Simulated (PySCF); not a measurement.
**SnSe: changing the method**

Aim: see what other levels and later steps give for SnSe.

The runs use PySCF 2.14.0; each script names its method and basis.

5 further runs of the same task are left out: 1 for a known fault of the program, 4 that didn't finish.

## Step 1: The starting structure

SnSe: 2 atoms, charge 0, spin multiplicity 1.

Bond lengths: Sn1–Se2 2.465 Å.

## Step 2: The base run

The input, input.py:

```python
from pyscf import gto, dft

mol = gto.M(
    atom='Sn 0 0 0; Se 0 0 2.465',
    basis='lanl2dz',
    ecp={'Sn': 'lanl2dz', 'Se': 'lanl2dz'},
    charge=0,
    spin=0,
    verbose=4,
)
mf = dft.RKS(mol, xc='m06l')
mf.kernel()
g = mf.nuc_grad_method()
g.grid_response = True
g.kernel()
mf.dip_moment()
print('orbital energies (hartree):', mf.mo_energy[..., max(0, mol.nelec[1]-3):mol.nelec[0]+3].round(4))
```

Started as:

```bash
$ python input.py
```

Its log is not repeated here.

In short: E(SCF) = -12.622380 Eh, 12 cycles, μ = 3.63 D, gradient on the second atom 0.0144 Eh/bohr.

The bond length is a typed value, not an optimised one.

## Step 3: Geometry optimisation

Edit 1 changes step after the SCF: gradient → optimize.

Edit input.py of step 2 so:

```diff
@@ -1,2 +1,3 @@
 from pyscf import gto, dft
+from pyscf.geomopt.geometric_solver import optimize
 
@@ -14,4 +15,5 @@
 g.grid_response = True
-g.kernel()
-mf.dip_moment()
+mol_eq = optimize(g.as_scanner(), maxsteps=30)
+print('optimised geometry (angstrom)')
+print(mol_eq.tostring('raw'))
 print('orbital energies (hartree):', mf.mo_energy[..., max(0, mol.nelec[1]-3):mol.nelec[0]+3].round(4))
```

Started as:

```bash
$ python input.py
```

What it wrote:

```text
PySCF version 2.14.0

[INPUT] verbose = 4
[INPUT] num. atoms = 2
[INPUT] num. electrons = 10
[INPUT] charge = 0
[INPUT] spin (= nelec alpha-beta = 2S) = 0
[INPUT] symmetry False subgroup None
[INPUT] Mole.unit = angstrom
[INPUT] Symbol           X                Y                Z      unit          X                Y                Z       unit  Magmom
[INPUT]  1 Sn     0.000000000000   0.000000000000   0.000000000000 AA    0.000000000000   0.000000000000   0.000000000000 Bohr   0.0
[INPUT]  2 Se     0.000000000000   0.000000000000   2.465000000000 AA    0.000000000000   0.000000000000   4.658174897053 Bohr   0.0

nuclear repulsion = 5.15223247954564
number of shells = 8
number of NR pGTOs = 24
number of NR cGTOs = 16
basis = lanl2dz
ecp = {'Sn': 'lanl2dz', 'Se': 'lanl2dz'}

******** <class 'pyscf.dft.rks.RKS'> ********
method = RKS
initial guess = minao
damping factor = 0
level_shift factor = 0
DIIS = <class 'pyscf.scf.diis.CDIIS'>
diis_start_cycle = 1
diis_space = 8
diis_damp = 0
SCF conv_tol = 1e-09
SCF conv_tol_grad = None
SCF max_cycles = 50
direct_scf = True
direct_scf_tol = 1e-13
XC library pyscf.dft.libxc version 7.0.0
    S. Lehtola, C. Steigemann, M. J.T. Oliveira, and M. A.L. Marques.,  SoftwareX 7, 1–5 (2018)
XC functionals = m06l
    Y. Zhao and D. G. Truhlar.,  J. Chem. Phys. 125, 194101 (2006)
    Y. Zhao and D. G. Truhlar.,  J. Chem. Phys. 125, 194101 (2006)
    Y. Zhao and D. G. Truhlar.,  Theor. Chem. Acc. 120, 215 (2008)
radial grids:
    Treutler-Ahlrichs [JCP 102, 346 (1995); DOI:10.1063/1.469408] (M4) radial grids

becke partition: Becke, JCP 88, 2547 (1988); DOI:10.1063/1.454033
pruning grids: <function nwchem_prune>
grids dens level: 3
symmetrized grids: False
atomic radii adjust function: <function treutler_atomic_radii_adjust>
small_rho_cutoff = 0
Set gradient conv threshold to 3.16228e-05
Initial guess from minao.
tot grids = 42384
init E= 8.92806536244799
  HOMO = -0.021858342341205  LUMO = 0.0481598474311205  gap/eV = 1.90529
cycle= 1 E= -11.9540045768946  delta_E= -20.9  |g|= 1.07  |ddm|= 4.32
  HOMO = -0.250785759184475  LUMO = -0.0514039584775668  gap/eV = 5.42546
cycle= 2 E= -11.6070438875695  delta_E= 0.347  |g|= 1.07  |ddm|= 3.21
  HOMO = -0.218590082824297  LUMO = -0.132842725213892  gap/eV = 2.33330
cycle= 3 E= -12.4298526162525  delta_E= -0.823  |g|= 0.635  |ddm|= 2.74
  HOMO = -0.190810225242355  LUMO = -0.0971997004182487  gap/eV = 2.54727
cycle= 4 E= -12.6079192225646  delta_E= -0.178  |g|= 0.175  |ddm|= 0.531
  HOMO = -0.217673002091017  LUMO = -0.123863716748735  gap/eV = 2.55268
cycle= 5 E= -12.5788302139496  delta_E= 0.0291  |g|= 0.293  |ddm|= 0.232
  HOMO = -0.220884411931617  LUMO = -0.122734100232869  gap/eV = 2.67081
cycle= 6 E= -12.6111036213092  delta_E= -0.0323  |g|= 0.147  |ddm|= 0.153
  HOMO = -0.225474202100394  LUMO = -0.122095866907342  gap/eV = 2.81307
cycle= 7 E= -12.6218455981341  delta_E= -0.0107  |g|= 0.0321  |ddm|= 0.13
  HOMO = -0.227071709252117  LUMO = -0.122677024479362  gap/eV = 2.84072
cycle= 8 E= -12.6223590903172  delta_E= -0.000513  |g|= 0.00614  |ddm|= 0.0291
  HOMO = -0.227436755315848  LUMO = -0.122612380964206  gap/eV = 2.85242
cycle= 9 E= -12.6223799913331  delta_E= -2.09e-05  |g|= 0.000519  |ddm|= 0.008
  HOMO = -0.227438977394358  LUMO = -0.122656875882693  gap/eV = 2.85127
cycle= 10 E= -12.6223801602647  delta_E= -1.69e-07  |g|= 7.19e-05  |ddm|= 0.000825
  HOMO = -0.22743994269543  LUMO = -0.122653165826376  gap/eV = 2.85139
cycle= 11 E= -12.6223801632255  delta_E= -2.96e-09  |g|= 1.06e-05  |ddm|= 7.7e-05
  HOMO = -0.227440329999893  LUMO = -0.122652916758138  gap/eV = 2.85141
cycle= 12 E= -12.6223801632899  delta_E= -6.44e-11  |g|= 3.01e-07  |ddm|= 1.24e-05
  HOMO = -0.227440430024828  LUMO = -0.122652914045174  gap/eV = 2.85141
Extra cycle  E= -12.6223801632889  delta_E= 1.06e-12  |g|= 1.41e-06  |ddm|= 1.95e-06
converged SCF energy = -12.6223801632889
Create scanner for <class 'pyscf.grad.rks.Gradients'>
Create scanner for <class 'pyscf.dft.rks.RKS'>
input.py

Current date and time:

#|     Arguments passed to driver run_optimizer():      |#
logIni                    <dir>
maxiter                   30
----------------------------------------------------------
Custom engine selected.
Bonds will be generated from interatomic distances less than 1.20 times sum of covalent radii
6 internal coordinates being used (instead of 6 Cartesians)
Internal coordinate system (atoms numbered from 1):
Distance 1-2
Translation-X 1-2
Translation-Y 1-2
Translation-Z 1-2
Rotation-A 1-2
Rotation-B 1-2
Rotation-C 1-2
> ===== Optimization Info: ====
> Job type: Energy minimization
> Maximum number of optimization cycles: 30
> Initial / maximum trust radius (Angstrom): 0.100 / 0.300
> Convergence Criteria:
> Will converge when all 5 criteria are reached:
>  |Delta-E| < 1.00e-06
>  RMS-Grad  < 3.00e-04
>  Max-Grad  < 4.50e-04
>  RMS-Disp  < 1.20e-03
>  Max-Disp  < 1.80e-03
> === End Optimization Info ===

Geometry optimization cycle 1
Cartesian coordinates (Angstrom)
 Atom        New coordinates             dX        dY        dZ
  Sn   0.000000   0.000000   0.000000    0.000000  0.000000  0.000000
  Se   0.000000   0.000000   2.465000    0.000000  0.000000  0.000000

WARN: Mole.unit (angstrom) is changed to Bohr

New geometry
   1 Sn     0.000000000000   0.000000000000   0.000000000000 AA    0.000000000000   0.000000000000   0.000000000000 Bohr
   2 Se     0.000000000000   0.000000000000   2.465000000000 AA    0.000000000000   0.000000000000   4.658174897053 Bohr

******** <class 'pyscf.scf.hf.RKS_Scanner'> ********
method = RKS_Scanner
initial guess = minao
damping factor = 0
level_shift factor = 0
DIIS = <class 'pyscf.scf.diis.CDIIS'>
diis_start_cycle = 1
diis_space = 8
diis_damp = 0
SCF conv_tol = 1e-09
SCF conv_tol_grad = None
SCF max_cycles = 50
direct_scf = True
direct_scf_tol = 1e-13
XC library pyscf.dft.libxc version 7.0.0
    S. Lehtola, C. Steigemann, M. J.T. Oliveira, and M. A.L. Marques.,  SoftwareX 7, 1–5 (2018)
XC functionals = m06l
    Y. Zhao and D. G. Truhlar.,  J. Chem. Phys. 125, 194101 (2006)
    Y. Zhao and D. G. Truhlar.,  J. Chem. Phys. 125, 194101 (2006)
    Y. Zhao and D. G. Truhlar.,  Theor. Chem. Acc. 120, 215 (2008)
radial grids:
    Treutler-Ahlrichs [JCP 102, 346 (1995); DOI:10.1063/1.469408] (M4) radial grids

becke partition: Becke, JCP 88, 2547 (1988); DOI:10.1063/1.454033
pruning grids: <function nwchem_prune>
grids dens level: 3
symmetrized grids: False
atomic radii adjust function: <function treutler_atomic_radii_adjust>
small_rho_cutoff = 0
Set gradient conv threshold to 3.16228e-05
tot grids = 42384
init E= -12.6223801632889
  HOMO = -0.227440056325133  LUMO = -0.122653010981365  gap/eV = 2.85140
cycle= 1 E= -12.6223801632639  delta_E= 2.49e-11  |g|= 6.86e-06  |ddm|= 9.57e-06
  HOMO = -0.227441865997885  LUMO = -0.122652539432504  gap/eV = 2.85146
Extra cycle  E= -12.6223801626758  delta_E= 5.88e-10  |g|= 3.33e-05  |ddm|= 4.65e-05
converged SCF energy = -12.6223801626758

******** <class 'pyscf.grad.rhf.Gradients_Scanner'> for <class 'pyscf.scf.hf.RKS_Scanner'> ********
unit = Eh/Bohr
grid_response = True
--------------- RKS_Scanner gradients ---------------
         x                y                z
0 Sn     0.0000000000     0.0000000000    -0.0143820049
1 Se    -0.0000000000    -0.0000000000     0.0143820049
----------------------------------------------
cycle 1: E = -12.6223801627  dE = -12.6224  norm(grad) = 0.0203392
Step    0 : Gradient = 1.438e-02/1.438e-02 (rms/max) Energy = -12.6223801627
Hessian Eigenvalues: 5.00000e-02 5.00000e-02 5.00000e-02 ... 5.00000e-02 5.00000e-02 9.97842e-02

Geometry optimization cycle 2
Cartesian coordinates (Angstrom)
 Atom        New coordinates             dX        dY        dZ
  Sn  -0.000000  -0.000000   0.038135   -0.000000 -0.000000  0.038135
  Se   0.000000   0.000000   2.426865    0.000000  0.000000 -0.038135
New geometry
   1 Sn    -0.000000000000  -0.000000000000   0.038135438644 AA   -0.000000000000  -0.000000000000   0.072065534678 Bohr
   2 Se     0.000000000000   0.000000000000   2.426864561356 AA    0.000000000000   0.000000000000   4.586109362375 Bohr

******** <class 'pyscf.scf.hf.RKS_Scanner'> ********
method = RKS_Scanner
initial guess = minao
damping factor = 0
level_shift factor = 0
DIIS = <class 'pyscf.scf.diis.CDIIS'>
diis_start_cycle = 1
diis_space = 8
diis_damp = 0
SCF conv_tol = 1e-09
SCF conv_tol_grad = None
SCF max_cycles = 50
direct_scf = True
direct_scf_tol = 1e-13
XC library pyscf.dft.libxc version 7.0.0
    S. Lehtola, C. Steigemann, M. J.T. Oliveira, and M. A.L. Marques.,  SoftwareX 7, 1–5 (2018)
XC functionals = m06l
    Y. Zhao and D. G. Truhlar.,  J. Chem. Phys. 125, 194101 (2006)
    Y. Zhao and D. G. Truhlar.,  J. Chem. Phys. 125, 194101 (2006)
    Y. Zhao and D. G. Truhlar.,  Theor. Chem. Acc. 120, 215 (2008)
radial grids:
    Treutler-Ahlrichs [JCP 102, 346 (1995); DOI:10.1063/1.469408] (M4) radial grids

becke partition: Becke, JCP 88, 2547 (1988); DOI:10.1063/1.454033
pruning grids: <function nwchem_prune>
grids dens level: 3
symmetrized grids: False
atomic radii adjust function: <function treutler_atomic_radii_adjust>
small_rho_cutoff = 0
Set gradient conv threshold to 3.16228e-05
tot grids = 42384
init E= -12.6395821169626
  HOMO = -0.220861374010928  LUMO = -0.108593972935841  gap/eV = 3.05495
cycle= 1 E= -12.6223316888877  delta_E= 0.0173  |g|= 0.032  |ddm|= 0.0628
  HOMO = -0.241402886132012  LUMO = -0.117856842936756  gap/eV = 3.36186
cycle= 2 E= -12.615525801089  delta_E= 0.00681  |g|= 0.114  |ddm|= 0.186
  HOMO = -0.233984942995981  LUMO = -0.119328561361787  gap/eV = 3.11996
cycle= 3 E= -12.622839766562  delta_E= -0.00731  |g|= 0.00985  |ddm|= 0.15
  HOMO = -0.233116206549969  LUMO = -0.118070516762523  gap/eV = 3.13055
cycle= 4 E= -12.6229022664238  delta_E= -6.25e-05  |g|= 0.00022  |ddm|= 0.0159
  HOMO = -0.23305527457289  LUMO = -0.118028437759048  gap/eV = 3.13004
cycle= 5 E= -12.622902292759  delta_E= -2.63e-08  |g|= 2.1e-05  |ddm|= 0.000401
  HOMO = -0.233048020302126  LUMO = -0.118019334319407  gap/eV = 3.13009
cycle= 6 E= -12.6229022930407  delta_E= -2.82e-10  |g|= 8.95e-06  |ddm|= 7.3e-05
  HOMO = -0.233045420708349  LUMO = -0.118019684244893  gap/eV = 3.13001
Extra cycle  E= -12.6229022923254  delta_E= 7.15e-10  |g|= 3.72e-05  |ddm|= 5.22e-05
converged SCF energy = -12.6229022923254

******** <class 'pyscf.grad.rhf.Gradients_Scanner'> for <class 'pyscf.scf.hf.RKS_Scanner'> ********
unit = Eh/Bohr
grid_response = True
--------------- RKS_Scanner gradients ---------------
         x                y                z
0 Sn     0.0000000000    -0.0000000000     0.0081503894
1 Se    -0.0000000000     0.0000000000    -0.0081503894
----------------------------------------------
cycle 2: E = -12.6229022923  dE = -0.00052213  norm(grad) = 0.0115264
Step    1 : Displace = 3.814e-02/3.814e-02 (rms/max) Trust = 1.000e-01 (=) Grad = 8.150e-03/8.150e-03 (rms/max) E (change) = -12.6229022923 (-5.221e-04) Quality = 0.504
Hessian Eigenvalues: 5.00000e-02 5.00000e-02 5.00000e-02 ... 5.00000e-02 5.00000e-02 1.56333e-01

Geometry optimization cycle 3
Cartesian coordinates (Angstrom)
 Atom        New coordinates             dX        dY        dZ
  Sn  -0.000000  -0.000000   0.024341   -0.000000  0.000000 -0.013794
  Se   0.000000   0.000000   2.440659    0.000000 -0.000000  0.013794
New geometry
   1 Sn    -0.000000000000  -0.000000000000   0.024341135558 AA   -0.000000000000  -0.000000000000   0.045998079766 Bohr
   2 Se     0.000000000000   0.000000000000   2.440658864442 AA    0.000000000000   0.000000000000   4.612176817287 Bohr

******** <class 'pyscf.scf.hf.RKS_Scanner'> ********
method = RKS_Scanner
initial guess = minao
damping factor = 0
level_shift factor = 0
DIIS = <class 'pyscf.scf.diis.CDIIS'>
diis_start_cycle = 1
diis_space = 8
diis_damp = 0
SCF conv_tol = 1e-09
SCF conv_tol_grad = None
SCF max_cycles = 50
direct_scf = True
direct_scf_tol = 1e-13
XC library pyscf.dft.libxc version 7.0.0
    S. Lehtola, C. Steigemann, M. J.T. Oliveira, and M. A.L. Marques.,  SoftwareX 7, 1–5 (2018)
XC functionals = m06l
    Y. Zhao and D. G. Truhlar.,  J. Chem. Phys. 125, 194101 (2006)
    Y. Zhao and D. G. Truhlar.,  J. Chem. Phys. 125, 194101 (2006)
    Y. Zhao and D. G. Truhlar.,  Theor. Chem. Acc. 120, 215 (2008)
radial grids:
    Treutler-Ahlrichs [JCP 102, 346 (1995); DOI:10.1063/1.469408] (M4) radial grids

becke partition: Becke, JCP 88, 2547 (1988); DOI:10.1063/1.454033
pruning grids: <function nwchem_prune>
grids dens level: 3
symmetrized grids: False
atomic radii adjust function: <function treutler_atomic_radii_adjust>
small_rho_cutoff = 0
Set gradient conv threshold to 3.16228e-05
tot grids = 42384
init E= -12.6168210936119
  HOMO = -0.235295315969686  LUMO = -0.123035656361421  gap/eV = 3.05474
cycle= 1 E= -12.6230124047929  delta_E= -0.00619  |g|= 0.0119  |ddm|= 0.0236
  HOMO = -0.228012440096719  LUMO = -0.119694468398676  gap/eV = 2.94748
cycle= 2 E= -12.621714810642  delta_E= 0.0013  |g|= 0.0507  |ddm|= 0.0746
  HOMO = -0.230543664620814  LUMO = -0.119278067605024  gap/eV = 3.02769
cycle= 3 E= -12.6230886168669  delta_E= -0.00137  |g|= 0.00231  |ddm|= 0.0602
  HOMO = -0.230929255388357  LUMO = -0.119737011185707  gap/eV = 3.02570
cycle= 4 E= -12.623092179044  delta_E= -3.56e-06  |g|= 0.000668  |ddm|= 0.00535
  HOMO = -0.230960967353068  LUMO = -0.119722199588858  gap/eV = 3.02696
cycle= 5 E= -12.623092437522  delta_E= -2.58e-07  |g|= 1.84e-05  |ddm|= 0.0008
  HOMO = -0.230964496564609  LUMO = -0.119724718550033  gap/eV = 3.02699
cycle= 6 E= -12.6230924376545  delta_E= -1.33e-10  |g|= 9.05e-06  |ddm|= 4.05e-05
  HOMO = -0.230962662071732  LUMO = -0.119726078413742  gap/eV = 3.02690
Extra cycle  E= -12.6230924367039  delta_E= 9.51e-10  |g|= 4.25e-05  |ddm|= 6.14e-05
converged SCF energy = -12.6230924367039

******** <class 'pyscf.grad.rhf.Gradients_Scanner'> for <class 'pyscf.scf.hf.RKS_Scanner'> ********
unit = Eh/Bohr
grid_response = True
--------------- RKS_Scanner gradients ---------------
         x                y                z
0 Sn     0.0000000000    -0.0000000000    -0.0006920647
1 Se    -0.0000000000     0.0000000000     0.0006920647
----------------------------------------------
cycle 3: E = -12.6230924367  dE = -0.000190144  norm(grad) = 0.000978727
Step    2 : Displace = 1.379e-02/1.379e-02 (rms/max) Trust = 1.000e-01 (=) Grad = 6.921e-04/6.921e-04 (rms/max) E (change) = -12.6230924367 (-1.901e-04) Quality = 0.895
Hessian Eigenvalues: 5.00000e-02 5.00000e-02 5.00000e-02 ... 5.00000e-02 5.00000e-02 1.69607e-01

Geometry optimization cycle 4
Cartesian coordinates (Angstrom)
 Atom        New coordinates             dX        dY        dZ
  Sn  -0.000000   0.000000   0.025421   -0.000000  0.000000  0.001080
  Se   0.000000  -0.000000   2.439579    0.000000 -0.000000 -0.001080
New geometry
   1 Sn    -0.000000000000   0.000000000000   0.025420762260 AA   -0.000000000000   0.000000000000   0.048038278550 Bohr
   2 Se     0.000000000000  -0.000000000000   2.439579237740 AA    0.000000000000  -0.000000000000   4.610136618503 Bohr

******** <class 'pyscf.scf.hf.RKS_Scanner'> ********
method = RKS_Scanner
initial guess = minao
damping factor = 0
level_shift factor = 0
DIIS = <class 'pyscf.scf.diis.CDIIS'>
diis_start_cycle = 1
diis_space = 8
diis_damp = 0
SCF conv_tol = 1e-09
SCF conv_tol_grad = None
SCF max_cycles = 50
direct_scf = True
direct_scf_tol = 1e-13
XC library pyscf.dft.libxc version 7.0.0
    S. Lehtola, C. Steigemann, M. J.T. Oliveira, and M. A.L. Marques.,  SoftwareX 7, 1–5 (2018)
XC functionals = m06l
    Y. Zhao and D. G. Truhlar.,  J. Chem. Phys. 125, 194101 (2006)
    Y. Zhao and D. G. Truhlar.,  J. Chem. Phys. 125, 194101 (2006)
    Y. Zhao and D. G. Truhlar.,  Theor. Chem. Acc. 120, 215 (2008)
radial grids:
    Treutler-Ahlrichs [JCP 102, 346 (1995); DOI:10.1063/1.469408] (M4) radial grids

becke partition: Becke, JCP 88, 2547 (1988); DOI:10.1063/1.454033
pruning grids: <function nwchem_prune>
grids dens level: 3
symmetrized grids: False
atomic radii adjust function: <function treutler_atomic_radii_adjust>
small_rho_cutoff = 0
Set gradient conv threshold to 3.16228e-05
tot grids = 42384
init E= -12.6235774448282
  HOMO = -0.230793688343529  LUMO = -0.119328471057522  gap/eV = 3.03312
cycle= 1 E= -12.6230936429335  delta_E= 0.000484  |g|= 0.000749  |ddm|= 0.0017
  HOMO = -0.231315861908801  LUMO = -0.119603898040455  gap/eV = 3.03984
cycle= 2 E= -12.6230894942816  delta_E= 4.15e-06  |g|= 0.00287  |ddm|= 0.00447
  HOMO = -0.231154193731477  LUMO = -0.119629061927257  gap/eV = 3.03475
cycle= 3 E= -12.6230939256099  delta_E= -4.43e-06  |g|= 0.000243  |ddm|= 0.0036
  HOMO = -0.231128026339508  LUMO = -0.119592874132577  gap/eV = 3.03503
cycle= 4 E= -12.6230939639552  delta_E= -3.83e-08  |g|= 4.15e-05  |ddm|= 0.000457
  HOMO = -0.231125587652247  LUMO = -0.119593339786163  gap/eV = 3.03495
cycle= 5 E= -12.6230939649459  delta_E= -9.91e-10  |g|= 1.61e-06  |ddm|= 4.9e-05
  HOMO = -0.231124991558602  LUMO = -0.119593177350076  gap/eV = 3.03494
Extra cycle  E= -12.6230939649235  delta_E= 2.25e-11  |g|= 6.59e-06  |ddm|= 9.9e-06
converged SCF energy = -12.6230939649235

******** <class 'pyscf.grad.rhf.Gradients_Scanner'> for <class 'pyscf.scf.hf.RKS_Scanner'> ********
unit = Eh/Bohr
grid_response = True
--------------- RKS_Scanner gradients ---------------
         x                y                z
0 Sn     0.0000000000    -0.0000000000    -0.0000288189
1 Se    -0.0000000000     0.0000000000     0.0000288189
----------------------------------------------
cycle 4: E = -12.6230939649  dE = -1.52822e-06  norm(grad) = 4.0756e-05
Step    3 : Displace = 1.080e-03/1.080e-03 (rms/max) Trust = 1.414e-01 (+) Grad = 2.882e-05/2.882e-05 (rms/max) E (change) = -12.6230939649 (-1.528e-06) Quality = 1.082
Hessian Eigenvalues: 5.00000e-02 5.00000e-02 5.00000e-02 ... 5.00000e-02 5.00000e-02 1.62544e-01

Geometry optimization cycle 5
Cartesian coordinates (Angstrom)
 Atom        New coordinates             dX        dY        dZ
  Sn  -0.000000   0.000000   0.025468   -0.000000  0.000000  0.000047
  Se   0.000000  -0.000000   2.439532    0.000000 -0.000000 -0.000047
New geometry
   1 Sn    -0.000000000000   0.000000000000   0.025467673414 AA   -0.000000000000   0.000000000000   0.048126927782 Bohr
   2 Se     0.000000000000  -0.000000000000   2.439532326586 AA    0.000000000000  -0.000000000000   4.610047969271 Bohr

******** <class 'pyscf.scf.hf.RKS_Scanner'> ********
method = RKS_Scanner
initial guess = minao
damping factor = 0
level_shift factor = 0
DIIS = <class 'pyscf.scf.diis.CDIIS'>
diis_start_cycle = 1
diis_space = 8
diis_damp = 0
SCF conv_tol = 1e-09
SCF conv_tol_grad = None
SCF max_cycles = 50
direct_scf = True
direct_scf_tol = 1e-13
XC library pyscf.dft.libxc version 7.0.0
    S. Lehtola, C. Steigemann, M. J.T. Oliveira, and M. A.L. Marques.,  SoftwareX 7, 1–5 (2018)
XC functionals = m06l
    Y. Zhao and D. G. Truhlar.,  J. Chem. Phys. 125, 194101 (2006)
    Y. Zhao and D. G. Truhlar.,  J. Chem. Phys. 125, 194101 (2006)
    Y. Zhao and D. G. Truhlar.,  Theor. Chem. Acc. 120, 215 (2008)
radial grids:
    Treutler-Ahlrichs [JCP 102, 346 (1995); DOI:10.1063/1.469408] (M4) radial grids

becke partition: Becke, JCP 88, 2547 (1988); DOI:10.1063/1.454033
pruning grids: <function nwchem_prune>
grids dens level: 3
symmetrized grids: False
atomic radii adjust function: <function treutler_atomic_radii_adjust>
small_rho_cutoff = 0
Set gradient conv threshold to 3.16228e-05
tot grids = 42384
init E= -12.6231150027697
  HOMO = -0.231118937141143  LUMO = -0.119575614608888  gap/eV = 3.03525
cycle= 1 E= -12.6230939697659  delta_E= 2.1e-05  |g|= 1.77e-05  |ddm|= 6.88e-05
  HOMO = -0.231135947682334  LUMO = -0.119588996659072  gap/eV = 3.03535
cycle= 2 E= -12.6230939695508  delta_E= 2.15e-10  |g|= 2.86e-05  |ddm|= 8.05e-05
  HOMO = -0.231125608623208  LUMO = -0.119588031239223  gap/eV = 3.03509
Extra cycle  E= -12.6230939618804  delta_E= 7.67e-09  |g|= 0.000122  |ddm|= 0.000177
converged SCF energy = -12.6230939618804

******** <class 'pyscf.grad.rhf.Gradients_Scanner'> for <class 'pyscf.scf.hf.RKS_Scanner'> ********
unit = Eh/Bohr
grid_response = True
--------------- RKS_Scanner gradients ---------------
         x                y                z
0 Sn    -0.0000000000     0.0000000000    -0.0000064449
1 Se     0.0000000000    -0.0000000000     0.0000064449
----------------------------------------------
cycle 5: E = -12.6230939619  dE = 3.04311e-09  norm(grad) = 9.11446e-06
Step    4 : Displace = 4.691e-05/4.691e-05 (rms/max) Trust = 2.000e-01 (+) Grad = 6.445e-06/6.445e-06 (rms/max) E (change) = -12.6230939619 (+3.043e-09) Quality = -1.191
Hessian Eigenvalues: 5.00000e-02 5.00000e-02 5.00000e-02 ... 5.00000e-02 5.00000e-02 1.62544e-01
Converged! =D

    #| If this code has benefited your research, please support us by citing: |#
    #| Wang, L.-P.; Song, C.C. (2016) "Geometry optimization made simple with |#
    #| translation and rotation coordinates", J. Chem, Phys. 144, 214108.     |#
    #|                                     |#
optimised geometry (angstrom)
Sn         -0.00000000        0.00000000        0.02546767
Se          0.00000000       -0.00000000        2.43953233
orbital energies (hartree): [-0.2399 -0.2274 -0.2274 -0.1227 -0.1227 -0.0104]
```

It took 3.2 s on 1 thread, shared host.

Result: at the starting geometry E(SCF) = -12.622380 Eh (no change), 12 cycles, optimised bond 2.414 Å in 5 steps; the optimisation lowers the energy by 0.019 eV.

Relaxation path:

```csv
step,energy from step 1 (hartree)
1,0.000000
2,-0.000522
3,-0.000712
4,-0.000714
5,-0.000714
```

The bond:

```csv
bond,before (Å),after (Å),change (Å)
Sn1–Se2,2.465,2.414,-0.051
```

(Continued in part 2 of 2.)
